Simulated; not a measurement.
# SiO2: Cu on a Si site, part 2 of 3

Aim: put Cu on a Si site into a supercell of SiO2, relax it, and see where its spin, its levels and any extra charge sit.

DFT PBE, scalar-relativistic, plane waves, PAW.

## Step 4: The neutral defect

input.yaml reads:

```yaml
crystal:
  lattice:
    - [-4.982, 4.982, 6.963]
    - [4.982, -4.982, 6.963]
    - [4.982, 4.982, -6.963]
  atoms:
    - { symbol: Cu, position: [0.15360392, 0.1538401526, 0.3068647844], spin: 1.03 }
    - { symbol: Si, position: [0.6497609396, 0.6493757163, 0.2991629141] }
    - { symbol: Si, position: [0.662294389, 0.1479069724, 0.8117936791] }
    - { symbol: Si, position: [0.1498403933, 0.6638837967, 0.8117634101] }
    - { symbol: Si, position: [0.0339408403, 0.2236365606, -0.0040741046] }
    - { symbol: Si, position: [0.5240407006, 0.7269162343, 0.0002835828] }
    - { symbol: Si, position: [0.5286318928, 0.2116136552, 0.5031538009] }
    - { symbol: Si, position: [0.0257623406, 0.7244302067, 0.4986460689] }
    - { symbol: Si, position: [0.6007047262, 0.1001014568, 0.2003455664] }
    - { symbol: Si, position: [0.1001847511, 0.5999988473, 0.1995958017] }
    - { symbol: Si, position: [0.1009422663, 0.0988025978, 0.6870597938] }
    - { symbol: Si, position: [0.5862094998, 0.5877355292, 0.6870005456] }
    - { symbol: Si, position: [0.476529727, 0.2731322276, 0.0001049503] }
    - { symbol: Si, position: [0.9622951892, 0.7728266531, -0.0042264448] }
    - { symbol: Si, position: [0.9752663027, 0.2915621859, 0.5039883828] }
    - { symbol: Si, position: [0.4736964846, 0.7741027972, 0.4991752986] }
    - { symbol: O, position: [0.1711829393, 0.2068374413, 0.1636494995], spin: 0.33 }
    - { symbol: O, position: [0.6452650019, 0.7087079466, 0.1711341643] }
    - { symbol: O, position: [0.6602401645, 0.2071511178, 0.6835405341] }
    - { symbol: O, position: [0.1459323746, 0.7224642432, 0.6832174624] }
    - { symbol: O, position: [0.0890980761, 0.4130728596, 0.0624869333] }
    - { symbol: O, position: [0.5912777017, 0.91350243, 0.0652825468] }
    - { symbol: O, position: [0.5677279194, 0.3968283186, 0.5553321201] }
    - { symbol: O, position: [0.0804196945, 0.9080450572, 0.5504299049] }
    - { symbol: O, position: [0.7845739732, 0.2316998768, 0.3293482214] }
    - { symbol: O, position: [0.2856371831, 0.728351572, 0.3285409514] }
    - { symbol: O, position: [0.2911586375, 0.2170808008, 0.8188699942] }
    - { symbol: O, position: [0.7758656095, 0.7038685102, 0.8095766789] }
    - { symbol: O, position: [0.1035823409, 0.3152674691, 0.452860479], spin: 0.3 }
    - { symbol: O, position: [0.5961314504, 0.7700789178, 0.4340845715] }
    - { symbol: O, position: [0.6078993776, 0.2685141575, 0.946023865] }
    - { symbol: O, position: [0.0945253521, 0.7832270656, 0.9462913927] }
    - { symbol: O, position: [0.4749546957, 0.1516976714, 0.0654382974] }
    - { symbol: O, position: [0.9745698161, 0.6511392679, 0.0639496594] }
    - { symbol: O, position: [0.9875434728, 0.1584630054, 0.5559975673] }
    - { symbol: O, position: [0.4701808885, 0.6423639569, 0.5509257541] }
    - { symbol: O, position: [0.5459836571, 0.0975330658, 0.3294490364] }
    - { symbol: O, position: [0.0438841436, 0.5999657444, 0.3284627468] }
    - { symbol: O, position: [0.034521134, 0.1053204655, 0.8102061459] }
    - { symbol: O, position: [0.5283177525, 0.6013853243, 0.8192609311] }
    - { symbol: O, position: [0.3487891384, 0.1354170922, 0.4503988833], spin: 0.3 }
    - { symbol: O, position: [0.8381707637, 0.6626104413, 0.4330169023] }
    - { symbol: O, position: [0.8523133901, 0.1636471177, 0.9465601475] }
    - { symbol: O, position: [0.3385343524, 0.6777605744, 0.9461672396] }
    - { symbol: O, position: [0.5256244036, 0.4621810577, 0.1706272426] }
    - { symbol: O, position: [-0.0082809591, 0.9577863382, 0.1618131124], spin: 0.33 }
    - { symbol: O, position: [0.0236383344, 0.4764665508, 0.6840764151] }
    - { symbol: O, position: [0.5380144993, 0.9606822884, 0.6836543134] }
magnetization:
  spin_polarized: true
basis:
  ecutwfc: 420
  fft_grid_basis: typed
kpoints:
  mp_grid: { grid: [2, 2, 2] }
hamiltonian:
  xc: pbe
  pseudopotentials: { kind: paw }
scf:
  occupations: { method: gaussian, width: 0.05 }
output:
  forces: true
  stress: false
  eigenvalues: true
  bader: true
  write_density: true
  volumetric_format: npy
  populations: true
```

Launch:

```console
dft run input.yaml --threads 4 --pin off --max-ram 10240MiB --backend cpu --events-out ev --progress --plain --runs-dir out
```

The program printed:

```text
Warning: RAYON_NUM_THREADS=4 ignored (pool sized by the plan → 4); use --threads N
Engine: dft, x86_64-unknown-linux-gnu
Pseudopotentials: kind: paw
Pseudopotential: Cu, paw, valence charge 19, recommended cutoff 420 eV (normal), Cu.paw
Pseudopotential: Si, paw, valence charge 4, recommended cutoff 420 eV (normal), Si.paw
Pseudopotential: O, paw, valence charge 6, recommended cutoff 420 eV (normal), O.paw
Functional definition: PBE
  parameter kappa = 0.804
  parameter beta = 0.06672455060314922
  exchange = pbe_x(kappa = kappa, mu = beta*pi^2/3)
  correlation = pbe_c(beta = beta)
Crystal: 48 atoms, lattice volume = 691.296 Å³
Basis set: ecut = 420 eV, 13539 PW (Γ), exchange–correlation on 144×144×144 points (8 copies of the dense FFT grid, shifted against one another)
Bands: 185, of which v1, the nominal top of the filled ones, is band 136 counted from 1 (135 counted from 0)
Symmetry: 1 space group operations
Space group: P1 (ITA 1), of the structure as read, at distance tolerance 8.8e-5 Å
Magnetic group: BNS 1.1 (UNI 1), of the structure as read, at distance tolerance 8.8e-5 Å
k-points: 8
Non-local potential: Cu, projectors of the file, l = 0: 3, l = 1: 2, l = 2: 3, l = 3: 1
Non-local potential: Si, projectors of the file, l = 0: 2, l = 1: 2, l = 2: 2
Non-local potential: O, projectors of the file, l = 0: 2, l = 1: 2, l = 2: 1
PAW form: soft (Blöchl's): semilocal exchange-correlation on the pseudo side does not see the compensation charge
PAW one-centre angular grid: Cu, 590 points (default); XC on 64 Gauss nodes
PAW one-centre angular grid: Si, 110 points (default); XC on 64 Gauss nodes
PAW one-centre angular grid: O, 110 points (default); XC on 64 Gauss nodes
Initial density: superposition of atomic densities (chi_scale 0.1, normalization cell, long waves kept (reshape's long-wave potential 0.46 eV rms))
Starting moments: Σ|m| = 2.29 μB on 5 of 48 sites
Initial wavefunctions: pseudopotential atomic-orbital guess
Functional: x = pbe(κ = 0.804, μ = 0.2195149727645171), c = pbe(β = 0.06672455060314922)
SCF iter   1: F=—  HF=-34392.133618 eV  |F-HF|=—  |Δ(HF+E_count)|=         —  Δρ=7.62e-2 (↑5.46e-2 ↓7.62e-2)  dr2=1.26e2  dr2_m=2.56e0  M=0.323 μB ∫|m|=0.512 μB  β_m=0.30  ethr=3.10e-3  ⟨swp⟩=6.6  Hψ=13706  notcnv=0  defer=205
preconditioner: auto → Kerker (q_TF=auto, 2.334 Å⁻¹)  [metal: Δε(μ)=0.005 eV  Ē_g=17.415 eV  σ=0.050 eV  W_gap=0.06  n_scr=160 (ndim 8)  ℏωp=22.9 eV  f_vac=0.110  D(μ)=30.21/eV (n_scr^D=258)]
spin=Collinear: Kerker preconditioning applied to the charge; magnetization (m = ρ↑ − ρ↓) channel mixes plain (no charge-response kernel on spin).
SCF iter   2: F=—  HF=-34371.523049 eV  |F-HF|=—  |Δ(HF+E_count)|=    2.06e1  Δρ=3.64e-2 (↑3.38e-2 ↓3.64e-2)  dr2=3.01e1  dr2_m=5.77e-1  M=2.920 μB ∫|m|=2.931 μB  β_m=1.00  ethr=3.10e-3  ⟨swp⟩=3.4  Hψ=6988  notcnv=0  defer=658
preconditioner: auto → Resta (q_TF=auto, 2.334 Å⁻¹)  ε∞=2.9  [insulator: Δε(μ)=0.086 eV  Ē_g=16.726 eV  σ=0.050 eV  W_gap=0.76  n_scr=160 (ndim 8)  ℏωp=22.9 eV  f_vac=0.108  D(μ)=4.51/eV (n_scr^D=14)  ε∞_Penn≈2.9]
spin=Collinear: Resta preconditioning applied to the charge; magnetization (m = ρ↑ − ρ↓) channel mixes plain (no charge-response kernel on spin).
[... 7 lines left out ...]
spin-set hold released at iteration 8 (site moments contracting): the magnetisation degrees of freedom join the quasi-Newton model from the next iteration; the mixer history was flushed
[... 9 lines left out ...]
SCF iter  18: F=—  HF=-34364.565285 eV  |F-HF|=—  |Δ(HF+E_count)|=   2.00e-7  Δρ=8.23e-6 (↑2.61e-6 ↓8.23e-6)  dr2=3.77e-7  dr2_m=1.53e-7  M=3.000 μB ∫|m|=3.084 μB  β_m=0.48  ethr=1.52e-10  ⟨swp⟩=2.0  Hψ=3802  notcnv=0  defer=686
SCF iter  19: F=—  HF=-34364.565285 eV  |F-HF|=—  |Δ(HF+E_count)|=   9.73e-8  Δρ=3.69e-6 (↑8.51e-7 ↓3.69e-6)  dr2=1.15e-7  dr2_m=1.57e-8  M=3.000 μB ∫|m|=3.084 μB  β_m=0.43  ethr=1.39e-10  ⟨swp⟩=2.1  Hψ=3475  notcnv=0  defer=686
SCF iter  20: F=-34364.565285 eV  HF=-34364.565285 eV  |F-HF|=6.77e-9  |Δ(HF+E_count)|=   2.20e-9  Δρ=1.28e-6 (↑3.22e-7 ↓1.28e-6)  dr2=1.34e-8  dr2_m=2.49e-9  M=3.000 μB ∫|m|=3.084 μB  ethr=3.69e-11  ⟨swp⟩=14.9  Hψ=16483  notcnv=0
SCF 1 converged in 20 iterations: F = -34364.565285 eV  dr2 = 1.34e-8
SCF converged after 20 iterations
Magnetization: 3.0000 μB (137.0000 up, 134.0000 down)
Absolute magnetization: 3.0840 μB (∫|ρ↑−ρ↓|, with the PAW one-centre terms)
Spin contamination: 0.0052 ħ² per cell (⟨S²⟩ above its minimum at these occupations)
Per-site moments (μB) at R_I (Å): [(1.030465894645749, 0.7489407641169509), (2.1465034693001024e-6, 0.6696620659422213), (9.699633849433635e-5, 0.6701063855790278), (9.98769286588922e-5, 0.6701172840627685), (0.001332067065781358, 0.6699812082247842), (-5.344099791608245e-6, 0.6697674144880622), (0.0011978707738619172, 0.6691598650254093), (-6.046258264011333e-6, 0.6698044154344598), (0.00014761024778634687, 0.6707016493747493), (8.24672162249516e-5, 0.6707467962215634), (1.9740894594438953e-5, 0.6688717102061013), (2.0768110215652894e-5, 0.668874384518274), (-5.35372963335959e-6, 0.6697638812942068), (0.001341305484052297, 0.6699959268989646), (0.0012115848142669882, 0.6691690439706385), (-5.895228174672714e-6, 0.6698191336151664), (0.332120074097985, 0.6756369425512802), (9.000646835935056e-5, 0.6698752503026939), (0.036294298961391566, 0.6740757003695942), (0.000536640602649838, 0.6704412134724269), (0.018246984402268164, 0.6712335727293309), (0.0007583691423496073, 0.6707343310283549), (0.007474909560919096, 0.668874384518274), (0.0005355450091623347, 0.6696543856494523), (0.007274014758855044, 0.6706244369277287), (0.0005203691672641702, 0.6707467962215634), (0.0006160035320854323, 0.6693276885547115), (0.020062132215081522, 0.6699959268989646), (0.3033730401729765, 0.6745215519322258), (5.4188878882859546e-5, 0.6696629314034898), (0.00016106418698759909, 0.6701063855790278), (0.007216926865162614, 0.6712131148964667), (0.0007249634058377372, 0.6707016493747493), (0.017512848096150977, 0.6709564179598377), (0.00743339403812228, 0.6688717102061013), (0.0005436537041273364, 0.6696295303903692), (0.007406630044806479, 0.6705654418688866), (0.0004896182346983192, 0.6708010390147049), (0.019533668213036044, 0.6699812082247842), (0.0006251133747800946, 0.6693225083133059), (0.30388380251744146, 0.6746580354302185), (5.4776021305543245e-5, 0.6696620659422213), (0.00714166249864986, 0.6711739010365952), (0.00016090438771380243, 0.6701172840627685), (9.342355328580335e-5, 0.6699105959949306), (0.33178282204516546, 0.675636555567837), (0.036627233512712395, 0.6742158155413612), (0.0005350527864733564, 0.6704755234346055)]
Free energy (F): -34364.565285 eV
Harris-Foulkes:  -34364.565285 eV  (|F-HF|=6.77e-9)
Internal energy: -34364.565285 eV  (E = F + TS)
E sigma→0 (E₀):  -34364.565285 eV
Fermi energy:    1.967918 eV
--- Per-component energies (eV) ---
  E_band       = -2014.178832
  E_kinetic    = 6658.716723
  E_local      = -24844.310020  (includes V_loc(G=0)·N_el)
  E_nonlocal   = 2269.830172
  E_hartree    = 9692.623729
  E_xc         = -3293.882411
  E_vxc        = -3850.377702  (∫ρ·V_xc dr)
  E_paw        = -14425.699365  (= ΣΔE_a)
  E_vpaw       = -1633.376701  (= ΣTr[D̂ρ^β])
  E_aug_tail   = 0.082295  (compensation charges beyond the density's cutoff)
  E_ewald      = -10421.926408
  E_smearing   = -0.000000  (= −TS)
  E_closure    = 0.000000  (closes the sum)
  Σ components = -34364.565285   (vs F -34364.565285, Δ=0.00e0)
--- Forces (eV/Å), atoms counted from 1 ---
  atom   1  Cu     0.02171083     0.03571083     0.00147800
  atom   2  Si     0.00408850     0.00339447     0.00065673
  atom   3  Si     0.00134042    -0.01374579     0.00110681
  atom   4  Si    -0.01112599     0.00406307    -0.00263028
  atom   5  Si    -0.00193119    -0.02633390     0.00519902
  atom   6  Si     0.00082287     0.00446392    -0.00389691
  atom   7  Si     0.00553593     0.02054301    -0.00088180
  atom   8  Si     0.00198358     0.00418211     0.00173580
  atom   9  Si     0.00286772     0.00166760    -0.00195165
  atom  10  Si     0.00448473     0.00489742     0.00064009
  atom  11  Si    -0.01370413     0.00147284     0.00860461
  atom  12  Si    -0.00156162    -0.01028803    -0.00740469
  atom  13  Si     0.00229810    -0.00184899     0.00466114
  atom  14  Si    -0.02425017    -0.00291331    -0.00353684
  atom  15  Si     0.02015338     0.00477859    -0.00033902
  atom  16  Si     0.00261807     0.00320822    -0.00267125
  atom  17  O     -0.00062880     0.01199941     0.00312285
  atom  18  O      0.00257012    -0.00008866    -0.00041008
  atom  19  O     -0.00295423    -0.00737371     0.00492325
  atom  20  O     -0.00072811    -0.00018033     0.00160242
  atom  21  O     -0.00068657     0.00006243    -0.00272892
  atom  22  O     -0.00041195     0.00264611     0.00309875
  atom  23  O      0.00400842    -0.00125911    -0.00456467
  atom  24  O      0.00185814    -0.00024574     0.00201334
  atom  25  O     -0.00337505    -0.00476213     0.00097830
  atom  26  O      0.00346752    -0.00045966     0.00107812
  atom  27  O     -0.00180923    -0.00401277    -0.00406975
  atom  28  O     -0.00082430     0.00449602     0.00193458
  atom  29  O     -0.01923703    -0.00343390     0.01567291
  atom  30  O     -0.00010924    -0.00073961    -0.00127434
  atom  31  O     -0.00104986    -0.00066710    -0.00154543
  atom  32  O      0.00613999    -0.00092323     0.00209798
  atom  33  O      0.00362547    -0.00128287    -0.00363185
  atom  34  O      0.00011900    -0.00280839     0.00234552
  atom  35  O     -0.00051760     0.00355359     0.00507861
  atom  36  O      0.00020164     0.00064846    -0.00221246
  atom  37  O     -0.00379529    -0.00413106    -0.00020024
  atom  38  O      0.00149182     0.00368024    -0.00139684
  atom  39  O      0.00572282    -0.00137247    -0.00367599
  atom  40  O     -0.00450128    -0.00146472     0.00365243
  atom  41  O     -0.00095360    -0.02644099    -0.01272523
  atom  42  O     -0.00121666    -0.00012253     0.00115014
  atom  43  O     -0.00126201     0.00529284    -0.00158893
  atom  44  O     -0.00108168    -0.00198729     0.00131146
  atom  45  O     -0.00020744     0.00326025     0.00033766
  atom  46  O      0.00967550    -0.00185840    -0.00631564
  atom  47  O     -0.01017746    -0.00355376    -0.00363714
  atom  48  O      0.00131757     0.00028534    -0.00118089
  max |Σ_I F_I| component: 9.68e-6 eV/Å
--- Band table (eV; the first three rows and the last of 16) ---
[... 4 lines left out ...]
--- Löwdin populations: 48 sites ---
  site symbol       q [e]    m [muB]
     0     Cu     17.4358     0.9225
     1     Si      2.1975    -0.0000
     2     Si      2.2002    -0.0015
     3     Si      2.2003    -0.0015
     4     Si      2.2206    -0.0047
     5     Si      2.1984    -0.0001
     6     Si      2.2260    -0.0050
     7     Si      2.1988    -0.0000
     8     Si      2.1991    -0.0005
     9     Si      2.1994    -0.0006
    10     Si      2.1949    -0.0006
    11     Si      2.1949    -0.0006
    12     Si      2.1984    -0.0001
    13     Si      2.2204    -0.0047
    14     Si      2.2259    -0.0050
    15     Si      2.1989    -0.0000
    16      O      6.7306     0.4738
    17      O      6.7914     0.0001
    18      O      6.7755     0.0465
    19      O      6.7889     0.0007
    20      O      6.7835     0.0234
    21      O      6.7883     0.0009
    22      O      6.7878     0.0097
    23      O      6.7896     0.0007
    24      O      6.7870     0.0094
    25      O      6.7873     0.0007
    26      O      6.7899     0.0008
    27      O      6.7843     0.0258
    28      O      6.7469     0.4376
    29      O      6.7914     0.0001
    30      O      6.7896     0.0003
    31      O      6.7843     0.0096
    32      O      6.7884     0.0009
    33      O      6.7840     0.0225
    34      O      6.7878     0.0097
    35      O      6.7896     0.0007
    36      O      6.7871     0.0096
    37      O      6.7873     0.0007
    38      O      6.7844     0.0251
    39      O      6.7898     0.0008
    40      O      6.7464     0.4383
    41      O      6.7914     0.0001
    42      O      6.7843     0.0095
    43      O      6.7895     0.0003
    44      O      6.7913     0.0001
    45      O      6.7309     0.4733
    46      O      6.7752     0.0469
    47      O      6.7889     0.0007
  spilling = 0.012908 (of n_electrons = 271.000000)
--- Bader charges: 48 sites ---
  site symbol  charge [e]  shift [e]    m [muB]
     0     Cu      1.4435     0.0109     1.0717
     1     Si      3.2966     0.0107     0.0000
     2     Si      3.2920     0.0108     0.0001
     3     Si      3.2919     0.0108     0.0001
     4     Si      3.2789     0.0110     0.0021
     5     Si      3.2952     0.0107     0.0000
     6     Si      3.2771     0.0110     0.0014
     7     Si      3.2950     0.0107     0.0000
     8     Si      3.2932     0.0108     0.0002
     9     Si      3.2936     0.0107     0.0002
    10     Si      3.2977     0.0107     0.0001
    11     Si      3.2978     0.0107     0.0001
    12     Si      3.2952     0.0107     0.0000
    13     Si      3.2791     0.0110     0.0021
    14     Si      3.2770     0.0110     0.0014
    15     Si      3.2951     0.0107     0.0000
    16      O     -1.1955     0.0002     0.4369
    17      O     -1.6477     0.0054     0.0001
    18      O     -1.6188     0.0054     0.0458
    19      O     -1.6464     0.0054     0.0009
    20      O     -1.6338     0.0053     0.0233
    21      O     -1.6446     0.0054     0.0011
    22      O     -1.6433     0.0053     0.0089
    23      O     -1.6461     0.0054     0.0006
    24      O     -1.6414     0.0054     0.0088
    25      O     -1.6446     0.0054     0.0008
    26      O     -1.6475     0.0053     0.0007
    27      O     -1.6337     0.0053     0.0256
    28      O     -1.2221     0.0003     0.3988
    29      O     -1.6479     0.0053     0.0001
    30      O     -1.6466     0.0054     0.0002
    31      O     -1.6391     0.0054     0.0085
    32      O     -1.6448     0.0054     0.0011
    33      O     -1.6346     0.0053     0.0223
    34      O     -1.6433     0.0053     0.0088
    35      O     -1.6460     0.0054     0.0007
    36      O     -1.6414     0.0054     0.0090
    37      O     -1.6446     0.0054     0.0007
    38      O     -1.6340     0.0053     0.0249
    39      O     -1.6475     0.0053     0.0007
    40      O     -1.2216     0.0003     0.3994
    41      O     -1.6479     0.0053     0.0001
    42      O     -1.6392     0.0054     0.0084
    43      O     -1.6466     0.0054     0.0002
    44      O     -1.6477     0.0054     0.0001
    45      O     -1.1958     0.0002     0.4364
    46      O     -1.6184     0.0054     0.0462
    47      O     -1.6464     0.0054     0.0009
  estimated error of the sums over rays = 4.7e-4 e
```

It took 2.3 min on 4 threads of AMD EPYC 9R45 (Zen 5), shared host; peak memory 3.6 GiB.

Spin density, up less down.

Spin density, up less down in a lattice plane of the grid's cell (edges 9.91 and 9.91 Å, at 0.148 of the third edge), which holds Cu and Si and O.

Ten even steps from '0' (0.00 e/Å³) to '9' (3.03 e/Å³):
```
000000000000000000000000
000000000000000000000000
000000000000000000000000
000000000000000000000000
000000000000000000000000
000000000000000000000000
000000000000000000000000
000000000000000000000000
000000000000000000000000
000000000100000000000000
000000001000000000000000
000000001000000000000000
000031000000000000000000
000791000000000000000000
001210000000000000000000
000000000000000000000000
000000000000000000000000
000000000000000000000000
000000000000000000000000
000000000000000000000000
```
Columns run along the first of these edges and rows up along the second, over one cell in 24 and 20 even steps from the bottom left corner. Atoms in the plane (fractional): Cu at (0.15, 0.31), Si at (0.66, 0.81), O at (0.47, 0.07), O at (0.99, 0.56), O at (0.35, 0.45).

> What does the spin density show?

- The supercell carries 3.0 μB.
- The unpaired spin is localised: about 90 % lies on the atoms within 3.2 Å of the site, which are 20 % of all atoms; mostly on the Cu atom at the site (35 %) and four O atoms 1.8 Å from the site (55 % together).

Density of the defect cell less that of the perfect one in a lattice plane of the grid's cell (edges 9.91 and 9.91 Å, at 0.148 of the third edge), which holds Cu and Si and O.

Ten even steps from ' ' (-3.27 e/Å³) to '@' (43.73 e/Å³):
```
                                          ..    
                                                
                                                
                                                
                                                
                                                
                                                
                                                
                                                
                ......                          
                                                
                                                
      ..--::                                    
    ..##@@..                                    
    ..--..                                      
                                                
                                                
                                                
                                                
                                                
```
Columns run along the first of these edges and rows up along the second, over one cell in 24 and 20 even steps from the bottom left corner. Atoms in the plane (fractional): Cu at (0.15, 0.31), Si at (0.66, 0.81), O at (0.47, 0.07), O at (0.99, 0.56), O at (0.35, 0.45).

[end of part 2 of 3]
